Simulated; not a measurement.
Runs of the program on FeB2. It takes space group P6/mmm (No. 191, hexagonal). Conventional cell: a = 3.045 Å, b = 3.045 Å, c = 3.035 Å, α = 90.00°, β = 90.00°, γ = 120.00°. Fe (site symmetry 6/mmm) is surrounded by 12 B at 2.32 Å. Around B (site symmetry -6m2) lie 3 B at 1.76 Å.

| task | level | cell | k mesh | points for each segment of the path | gap on the mesh (eV) | pressure (GPa) | moment (μB) |
| --- | --- | --- | --- | --- | --- | --- | --- |
| phonons | PBEsol | as given | 7 × 7 × 7 | - | none | - | (b) |
| phonons | LDA | as given | 7 × 7 × 7 | - | none | - | 1.36 |
| relaxation of cell and atoms | BLYP | relaxed | 10 × 10 × 9 | - | none | 0.0 | 2.36 |
| band structure | revPBE | as given | 10 × 10 × 9 | 14 | none | (a) | 2.42 |

Alike in all rows: potentials or basis built-in PAW; spin collinear, ferromagnetic start; cutoff (eV) 420; smearing fermi-dirac 0.05 eV.

Fill in the values left out.

(a) -7.1; (b) 2.20.

Caveats: a cell with one magnetic atom can't hold antiferromagnetic order, which such compounds often take; the PAW data sets come from PBE, with cores solved anew for the run's functional, which leaves a small shift of forces and pressure; the plane-wave basis is chosen anew once the cell has moved, so the energies of steps on either side of that aren't comparable (some runs).

A gap of «none» marks a metal or a gap under the smearing width.

Runs at the PBE level aren't shown here.

Wall times: revPBE band structure (3 atoms), 11 s on 2 threads; PBEsol phonon run, 17 s on one thread; LDA phonon run, 30 s on 2 threads; BLYP cell relaxation (3 atoms), 44 s on 2 threads. They ran on Intel Xeon at 2.3 GHz or Intel Xeon at 2.5 GHz (Skylake/Cascade Lake). Each time covers all that its run computed. The hosts were shared, and the program was a development build.
